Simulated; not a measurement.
# Ga3SbAs2: properties of a relaxed candidate

The task, for Ga3SbAs2: compute bands, density of states and charges and fit an equation of state.

Method: DFT PBE, scalar-relativistic, plane waves, PAW.

1 further run of the same task is left out (set aside as unsound or not needed).

## (1) The starting structure

Symmetry: I-4m2, No. 119, tetragonal system. Conventional cell: a = 4.176 Å, b = 4.176 Å, c = 17.711 Å, α = 90.00°, β = 90.00°, γ = 90.00°. Around Ga (site symmetry 2mm) lie 2 As at 2.52 Å and 2 Sb at 2.64 Å. Around Ga (site symmetry -4m2) lie 4 As at 2.52 Å. Sb (site symmetry -4m2) has 4 Ga at 2.64 Å as nearest neighbours. As (site symmetry 2mm) is surrounded by 4 Ga at 2.52 Å.

As a file:

```xyz
6
Lattice="-2.0878 2.0878 8.8557 2.0878 -2.0878 8.8557 2.0878 2.0878 -8.8557" Properties=species:S:1:pos:R:3 pbc="T T T"
Ga    0.0000    0.0000   14.8981
Ga    0.0000    0.0000    8.8557
Ga    0.0000    0.0000    2.8133
Sb    2.0878    0.0000    4.4278
As    0.0000    2.0878    1.4059
As    0.0000    2.0878    7.4497
```

It is the end of an earlier relaxation with the same method, from a generated guess; it needn't be the stable form of this composition. At a tolerance of 0.05 Å it has space group I-4m2 (No. 119); it has 25.74 Å³/atom, an uncorrected energy of -0.26 eV/atom over the elements.

## (2) Electronic structure at the relaxed geometry

input.yaml

```yaml
crystal:
  lattice:
    - [-2.0878419149, 2.0878419149, 8.8556892576]
    - [2.0878419149, -2.0878419149, 8.8556892576]
    - [2.0878419149, 2.0878419149, -8.8556892576]
  atoms:
    - { symbol: Ga, position: [0.8411613079, 0.8411613079, 0.0] }
    - { symbol: Ga, position: [0.5, 0.5, 0.0] }
    - { symbol: Ga, position: [0.1588386921, 0.1588386921, 0.0] }
    - { symbol: Sb, position: [0.25, 0.75, 0.5] }
    - { symbol: As, position: [0.5793807788, 0.0793807788, 0.5] }
    - { symbol: As, position: [0.9206192212, 0.4206192212, 0.5] }
basis:
  ecutwfc: 420
kpoints:
  mp_grid: { grid: [12, 12, 12] }
  band_path:
    path:
      - [[0.0, 0.0, 0.0], [0.0, 0.0, 0.5], [0.25, 0.25, 0.25], [0.0, 0.5, 0.0], [0.0, 0.0, 0.0], [0.5, 0.5, -0.5], [0.26389602, 0.73610398, -0.26389602]]
      - [[-0.26389602, 0.26389602, 0.26389602], [0.0, 0.0, 0.0]]
      - [[0.0, 0.0, 0.5], [-0.02779204, 0.02779204, 0.5]]
      - [[0.5, 0.5, -0.02779204], [0.5, 0.5, -0.5]]
    npoints: 14
hamiltonian:
  xc: pbe
scf:
  occupations: { method: gaussian, width: 0.1 }
  n_extra_bands: 15
output:
  forces: true
  stress: true
  eigenvalues: true
  populations: true
  dos: { projected: true, de: 0.02, nscf_kmesh: { grid: [15, 15, 15] } }
  bader: true
```

Run with:

```
dft run input.yaml --threads 1 --pin off --max-ram 2560MiB --backend cpu --events-out ev --progress --plain --runs-dir out
```

What it wrote:

```text
Warning: RAYON_NUM_THREADS=1 ignored (pool sized by the plan → 1); use --threads N
basis.fft_grid_basis auto: the FFT boxes are laid along the combinations [[1, 0, 1], [0, 1, 1], [0, 0, 1]] of the cell's own vectors, 4.176, 4.176 and 9.335 Å long. The dense box has 30×30×64 points. Along the cell's own vectors, as sized, it would have 64×64×64, 4.55 times as many. Of the 8 symmetry operations that the crystal satisfies within crystal.symmetry.tolerance (time reversal apart; of a slab, those that keep its plane) the dense box along the cell's own vectors carries 8, and the one as laid loses 6 of those. basis.fft_grid_basis: typed keeps the cell's own vectors: state it where this run's energies or levels are differenced outside the engine with another run's, or held beside a run that keeps those vectors.
scf.n_extra_bands = 15 over 42 filled bands (N_el = 84.0): the run solves 57 bands
Engine: dft, aarch64-unknown-linux-gnu
Pseudopotentials: kind: paw
Pseudopotential: Ga, paw, valence charge 13, recommended cutoff 420 eV (normal), Ga.paw
Pseudopotential: Sb, paw, valence charge 15, recommended cutoff 420 eV (normal), Sb.paw
Pseudopotential: As, paw, valence charge 15, recommended cutoff 420 eV (normal), As.paw
Functional definition: PBE
  parameter kappa = 0.804
  parameter beta = 0.06672455060314922
  exchange = pbe_x(kappa = kappa, mu = beta*pi^2/3)
  correlation = pbe_c(beta = beta)
Crystal: 6 atoms, lattice volume = 154.411 Å³
Basis set: ecut = 420 eV, 3001 PW (Γ), FFT grids on a1+a3, a2+a3, a3, exchange–correlation on 60×60×128 points (8 copies of the dense FFT grid, shifted against one another)
Bands: 57, of which v1, the nominal top of the filled ones, is band 42 counted from 1 (41 counted from 0)
Symmetry: 8 space group operations
Space group: I-4m2 (ITA 119), of the structure as read, at distance tolerance 5.4e-5 Å
k-points: 163 of 1728 (time reversal used)
Non-local potential: Ga, projectors of the file, l = 0: 2, l = 1: 2, l = 2: 3, l = 3: 1
Non-local potential: Sb, projectors of the file, l = 0: 2, l = 1: 2, l = 2: 2, l = 3: 2
Non-local potential: As, projectors of the file, l = 0: 2, l = 1: 2, l = 2: 3, l = 3: 1
PAW form: soft (Blöchl's): semilocal exchange-correlation on the pseudo side does not see the compensation charge
PAW one-centre angular grid: Ga, 590 points (default); XC on 64 Gauss nodes
PAW one-centre angular grid: Sb, 590 points (default); XC on 64 Gauss nodes
PAW one-centre angular grid: As, 590 points (default); XC on 64 Gauss nodes
Initial density: superposition of atomic densities (neutral atoms: chi_scale 0, normalization atom), corrected by the library's trained network
Initial wavefunctions: pseudopotential atomic-orbital guess
Functional: x = pbe(κ = 0.804, μ = 0.2195149727645171), c = pbe(β = 0.06672455060314922)
SCF iter   1: F=—  HF=-27547.412683 eV  |F-HF|=—  |Δ(HF+E_count)|=         —  Δρ=1.98e-3  dr2=1.14e-2  ethr=1.77e-3  ⟨swp⟩=6.4  Hψ=36292  notcnv=0  defer=146
preconditioner: auto → Resta (q_TF=auto, 2.465 Å⁻¹)  ε∞=2.9  [insulator: Δε(μ)=0.283 eV  Ē_g=15.739 eV  σ=0.100 eV  W_gap=0.87  n_scr=42 (ndim 8)  ℏωp=22.0 eV  f_vac=0.100  D(μ)=0.03/eV (n_scr^D=0)  ε∞_Penn≈2.9]
SCF iter   2: F=—  HF=-27547.407619 eV  |F-HF|=—  |Δ(HF+E_count)|=   5.06e-3  Δρ=1.05e-3  dr2=2.39e-3  ethr=1.36e-5  ⟨swp⟩=2.0  Hψ=15078  notcnv=0  defer=253
SCF iter   3: F=—  HF=-27547.407183 eV  |F-HF|=—  |Δ(HF+E_count)|=   4.36e-4  Δρ=4.53e-4  dr2=5.63e-4  ethr=2.84e-6  ⟨swp⟩=2.0  Hψ=12225  notcnv=0  defer=253
SCF iter   4: F=—  HF=-27547.407199 eV  |F-HF|=—  |Δ(HF+E_count)|=   1.60e-5  Δρ=1.69e-4  dr2=8.33e-5  ethr=6.70e-7  ⟨swp⟩=2.0  Hψ=11821  notcnv=0  defer=253
SCF iter   5: F=—  HF=-27547.407236 eV  |F-HF|=—  |Δ(HF+E_count)|=   3.70e-5  Δρ=6.54e-5  dr2=1.30e-5  ethr=9.91e-8  ⟨swp⟩=2.0  Hψ=9825  notcnv=0  defer=253
SCF iter   6: F=—  HF=-27547.407250 eV  |F-HF|=—  |Δ(HF+E_count)|=   1.40e-5  Δρ=2.34e-5  dr2=1.05e-6  ethr=1.55e-8  ⟨swp⟩=2.0  Hψ=11795  notcnv=0  defer=253
SCF iter   7: F=—  HF=-27547.407252 eV  |F-HF|=—  |Δ(HF+E_count)|=   1.64e-6  Δρ=7.77e-6  dr2=1.08e-7  ethr=1.25e-9  ⟨swp⟩=2.0  Hψ=13104  notcnv=0  defer=253
SCF iter   8: F=-27547.407252 eV  HF=-27547.407252 eV  |F-HF|=5.81e-9  |Δ(HF+E_count)|=   2.15e-7  Δρ=1.89e-6  dr2=4.44e-9  ethr=1.19e-10  ⟨swp⟩=10.3  Hψ=41084  notcnv=0
SCF 1 converged in 8 iterations: F = -27547.407252 eV  dr2 = 4.44e-9
NSCF: frozen V_eff on 130 k-points
NSCF: frozen V_eff on 288 k-points
SCF converged after 8 iterations
Free energy (F): -27547.407252 eV
Harris-Foulkes:  -27547.407252 eV  (|F-HF|=5.81e-9)
Internal energy: -27547.407085 eV  (E = F + TS)
E sigma→0 (E₀):  -27547.407168 eV
Entropy (-TS):   -0.000168 eV (-0.028 meV/atom)
Fermi energy:    7.573517 eV
--- Per-component energies (eV) ---
  E_band       = -930.897682
  E_kinetic    = 758.189015
  E_local      = -12018.819581  (includes V_loc(G=0)·N_el)
  E_nonlocal   = 295.612209
  E_hartree    = 5863.606167
  E_xc         = -502.383383
  E_vxc        = -426.385942  (∫ρ·V_xc dr)
  E_paw        = -14213.637101  (= ΣΔE_a)
  E_vpaw       = -1266.702593  (= ΣTr[D̂ρ^β])
  E_aug_tail   = -0.000337  (compensation charges beyond the density's cutoff)
  E_ewald      = -7729.974074
  E_smearing   = -0.000168  (= −TS)
  E_closure    = 0.000000  (closes the sum)
  Σ components = -27547.407252   (vs F -27547.407252, Δ=0.00e0)
--- Forces (eV/Å), atoms counted from 1 ---
  atom   1  Ga     0.00000000     0.00000000     0.00733552
  atom   2  Ga     0.00000000     0.00000000     0.00000000
  atom   3  Ga     0.00000000     0.00000000    -0.00733552
  atom   4  Sb    -0.00000000    -0.00000000     0.00000000
  atom   5  As    -0.00000000    -0.00000000    -0.00061512
  atom   6  As    -0.00000000     0.00000000     0.00061512
  max |Σ_I F_I| component: 1.68e-17 eV/Å
--- Stress (GPa, compression-positive) ---
        0.010998       0.000000      -0.000000
        0.000000       0.010998       0.000000
       -0.000000       0.000000       0.011132
  P = ⅓ Tr σ = 0.0110 GPa (0.110 kbar)
--- Band table (eV; the first three rows and the last of 163) ---
  k-point 0: bands = ["-27.8766", "-27.8763", "-27.8726", "-27.8726", "-27.8689", "-27.8689", "-27.8683", "-27.8679", "-27.8633", "-27.8631", "-20.9829", "-20.9829", "-20.9806", "-20.9682", "-20.9573", "-7.4933", "-7.4306", "-7.4306", "-7.4110", "-7.3989", "-7.3793", "-7.3717", "-7.3526", "-7.3526", "-7.3420", "-7.3420", "-7.3183", "-7.3137", "-7.3068", "-7.3065", "-4.7212", "-3.5357", "-2.6707", "2.0056", "2.3269", "5.0414", "5.0414", "5.5458", "5.5458", "7.2707", "7.3737", "7.4930", "7.4930", "8.7326", "8.8458", "9.6844", "10.1086", "10.8004", "10.8004", "10.8438", "14.0544", "14.6517", "14.6517", "14.8533", "14.8533", "15.3142", "15.4470"]
  k-point 1: bands = ["-27.8765", "-27.8763", "-27.8726", "-27.8725", "-27.8690", "-27.8689", "-27.8683", "-27.8680", "-27.8632", "-27.8630", "-20.9830", "-20.9830", "-20.9798", "-20.9679", "-20.9575", "-7.4919", "-7.4378", "-7.4300", "-7.4066", "-7.3974", "-7.3772", "-7.3731", "-7.3552", "-7.3528", "-7.3434", "-7.3426", "-7.3170", "-7.3133", "-7.3074", "-7.3070", "-4.6303", "-3.4855", "-2.5988", "1.8989", "2.1993", "4.8095", "4.9743", "5.3461", "5.4223", "6.1572", "7.0769", "7.1639", "8.5821", "9.2451", "9.3762", "10.0048", "10.3557", "10.6337", "11.2228", "11.2904", "13.3951", "13.5324", "14.5963", "14.6660", "14.7993", "15.7537", "16.1284"]
  k-point 2: bands = ["-27.8763", "-27.8761", "-27.8727", "-27.8725", "-27.8691", "-27.8688", "-27.8683", "-27.8680", "-27.8631", "-27.8630", "-20.9834", "-20.9834", "-20.9777", "-20.9671", "-20.9581", "-7.4890", "-7.4521", "-7.4277", "-7.4012", "-7.3939", "-7.3766", "-7.3718", "-7.3604", "-7.3520", "-7.3463", "-7.3437", "-7.3143", "-7.3124", "-7.3091", "-7.3088", "-4.3660", "-3.3487", "-2.3937", "1.6402", "1.8745", "4.2464", "4.5006", "4.6804", "5.3838", "5.6815", "6.4588", "6.5224", "9.4569", "10.0390", "10.2039", "10.5860", "10.6299", "11.3818", "11.9036", "12.2810", "12.3431", "12.4257", "14.4187", "14.5587", "14.6334", "15.9167", "16.2253"]
  k-point 162: bands = ["-27.8766", "-27.8763", "-27.8725", "-27.8725", "-27.8689", "-27.8689", "-27.8683", "-27.8679", "-27.8633", "-27.8631", "-20.9829", "-20.9829", "-20.9806", "-20.9681", "-20.9573", "-7.4945", "-7.4303", "-7.4303", "-7.3992", "-7.3961", "-7.3935", "-7.3717", "-7.3552", "-7.3552", "-7.3397", "-7.3397", "-7.3179", "-7.3138", "-7.3070", "-7.3062", "-4.5679", "-3.9911", "-2.1516", "0.8241", "4.4592", "4.7674", "4.8314", "4.8314", "6.1820", "6.1820", "6.8298", "6.8298", "8.7226", "8.8387", "9.2904", "9.7848", "9.8850", "10.6759", "12.0633", "12.0633", "12.4114", "12.4114", "14.3177", "14.5613", "15.5863", "16.4315", "16.6182"]
--- Löwdin populations: 6 sites ---
  site symbol       q [e]
     0     Ga     13.1197
     1     Ga     12.9442
     2     Ga     13.1197
     3     Sb     14.6806
     4     As     15.0073
     5     As     15.0073
  spilling = 0.001443 (of n_electrons = 84.000000)
--- Bader charges: 6 sites ---
  site symbol  charge [e]  shift [e]
     0     Ga      0.4935     0.0005
     1     Ga      0.6616     0.0003
     2     Ga      0.4935     0.0005
     3     Sb     -0.3433     0.0006
     4     As     -0.6526     0.0003
     5     As     -0.6527     0.0003
  estimated error of the sums over rays = 2.7e-4 e
```

Wall time 11 min (1 thread of Arm Neoverse V1, shared host); peak memory 1.7 GiB.

By site:

```tsv
atom	Löwdin electrons	Bader charge (e)	Bader volume (Å³)
Ga1	13.12	+0.49	19.7
Ga2	12.94	+0.66	18.6
Ga3	13.12	+0.49	19.7
Sb4	14.68	-0.34	35.5
As5	15.01	-0.65	30.4
As6	15.01	-0.65	30.4
```

bands.tsv at the labelled points (eV, zero at the Fermi level; the bands nearest the Fermi level):

```tsv
point	band 39	band 40	band 41	band 42	band 43	band 44	band 45	band 46
Γ	-2.03	-0.30	-0.20	-0.08	-0.08	1.16	1.27	2.11
X	-3.13	-3.10	-2.64	-2.59	1.24	1.30	2.71	2.91
P	-2.93	-2.92	-2.81	-2.67	1.70	1.70	1.73	1.84
N	-1.61	-1.59	-1.25	-0.64	0.41	1.62	2.24	3.87
Γ	-2.03	-0.30	-0.20	-0.08	-0.08	1.16	1.27	2.11
M	-1.39	-1.39	-0.74	-0.74	1.15	1.26	1.72	2.21
S	-1.70	-1.68	-1.53	-0.63	0.74	1.06	2.28	3.93
S0	-1.70	-1.68	-1.53	-0.63	0.74	1.06	2.28	3.93
Γ	-2.03	-0.30	-0.20	-0.08	-0.08	1.16	1.27	2.11
X	-3.13	-3.10	-2.64	-2.59	1.24	1.30	2.71	2.91
R	-3.06	-3.04	-2.66	-2.62	1.29	1.35	2.70	2.94
G	-3.06	-3.04	-2.66	-2.62	1.29	1.35	2.70	2.94
M	-1.39	-1.39	-0.74	-0.74	1.15	1.26	1.72	2.21
```

Counts of states by energy window (eV from the Fermi level), total and by projection:

```csv
from,to,total,Ga 4s,Ga 4p,Sb 5p,As 4p
-8,-7,0.00,0.00,0.00,0.00,0.00
-7,-6,3.25,1.56,0.21,0.38,0.92
-6,-5,1.54,0.58,0.14,0.19,0.43
-5,-4,0.69,0.22,0.07,0.07,0.21
-4,-3,2.98,0.16,1.03,0.42,1.26
-3,-2,4.72,0.14,1.58,0.82,2.06
-2,-1,3.60,0.07,1.05,0.81,1.59
-1,0,1.22,0.01,0.31,0.50,0.38
0,1,0.28,0.08,0.07,0.02,0.05
1,2,3.13,0.74,0.87,0.28,0.70
2,3,3.50,0.66,1.10,0.40,0.65
3,4,3.59,0.23,1.91,0.29,0.53
4,5,4.33,0.17,2.17,0.38,0.72
5,6,3.98,0.12,1.76,0.35,0.61
```

A further 66 or so states lie below the table's range.

(Continued in part 2 of 4.)
